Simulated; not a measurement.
Program: an electronic-structure code.

The input (input.yaml):

```yaml
accuracy: low
crystal:
  lattice:
    - [0.0, 7.467514, 5.237983]
    - [5.340238, 0.0, 5.237983]
    - [5.340238, 7.467514, 0.0]
  atoms:
    - { symbol: W, position: [-0.00068082, 0.4695476, 0.02641463] }
    - { symbol: W, position: [0.23111779, 0.74642674, 0.29318443] }
    - { symbol: W, position: [0.22906597, 0.24064942, 0.28724302] }
    - { symbol: W, position: [0.04963623, -0.02161777, 0.00134878] }
    - { symbol: O, position: [0.23571278, 0.5007299, 0.19266577] }
    - { symbol: O, position: [0.23565402, 0.50099956, 0.79194736] }
    - { symbol: O, position: [0.23925693, 0.96193977, 0.31761253] }
    - { symbol: O, position: [0.21433321, 0.98278115, 0.74048407] }
    - { symbol: O, position: [-0.00457447, 0.19801659, 0.5263411] }
    - { symbol: O, position: [0.45674296, 0.73860376, 0.54685635] }
    - { symbol: O, position: [0.46274916, 0.22602295, 1.00085195] }
    - { symbol: O, position: [0.97021017, 0.74631871, 0.05081115] }
    - { symbol: O, position: [0.64076558, 0.36729421, 0.60927449] }
    - { symbol: O, position: [0.03537878, 0.28895829, 0.20093898] }
    - { symbol: O, position: [0.38117305, 0.17769508, 0.37300262] }
    - { symbol: O, position: [0.83937045, 0.0637976, 0.94187261] }
    - { symbol: W, position: [0.51756485, -0.03749893, 0.49348809] }
    - { symbol: W, position: [0.74465946, 0.18228674, 0.80748235] }
    - { symbol: W, position: [0.6982394, 0.70684401, 0.81339462] }
    - { symbol: W, position: [0.49657317, 0.44576558, 0.51838416] }
    - { symbol: O, position: [0.70786195, -0.01544118, 0.75607195] }
    - { symbol: O, position: [0.78600549, -0.03259296, 0.27910086] }
    - { symbol: O, position: [0.77628627, 0.43848334, 0.77300512] }
    - { symbol: O, position: [0.6881863, 0.55252133, 0.25302931] }
    - { symbol: O, position: [0.4992771, 0.66254016, 0.0638184] }
    - { symbol: O, position: [-0.04801475, 0.26496523, 1.00253622] }
    - { symbol: O, position: [0.9829195, 0.72727873, 0.45410881] }
    - { symbol: O, position: [0.45305612, 0.20209321, 0.58307342] }
    - { symbol: O, position: [0.22809104, 0.94094016, 0.05315011] }
    - { symbol: O, position: [0.54803139, 0.86691708, 0.70167069] }
    - { symbol: O, position: [0.88006252, 0.64755044, 0.87111834] }
    - { symbol: O, position: [0.28989772, 0.57471608, 0.46162356] }
    - { symbol: Na, position: [0.84815977, 0.59460473, 0.3952138] }
total_charge: 1
basis:
  ecutwfc: 420.0
kpoints:
  mp_grid: { grid: [1, 1, 1] }
hamiltonian:
  xc: pbe
  pseudopotentials: { kind: paw, paw: { folder: soft_1 } }
scf:
  occupations: { method: fermi_dirac, width: 0.02 }
  lower_state_search: "off"
  max_iter: 90
md:
  timestep: 1.5
  n_steps: 25
  ensemble: nvt_langevin
  temperature: 1680.0
  initial_velocities: maxwell_boltzmann
  seed: 193326
  friction: 0.01
  temperature_schedule: [{ n_steps: 500, end_temperature: 100.0 }]
```

Launched with:

```bash
$ dft run input.yaml --threads 2 --pin off --max-ram 5120MiB --backend cpu --events-out ev --progress --plain --runs-dir out
```

Q: Does this input run?

A: The program refused the input.

```
Error: invalid value for `md.temperature_schedule`: takes 500 steps (the sum of its n_steps), more than the run's md.n_steps: 25 — raise that, or shorten the schedule
```

Timing: the PBE dynamics run behind this (33 atoms in its input) lasted 0.19 s of wall time on 2 threads of Intel Xeon Platinum 8488C (Sapphire Rapids), with a peak memory of 0.13 GiB. The host was shared, and the program was a development build.
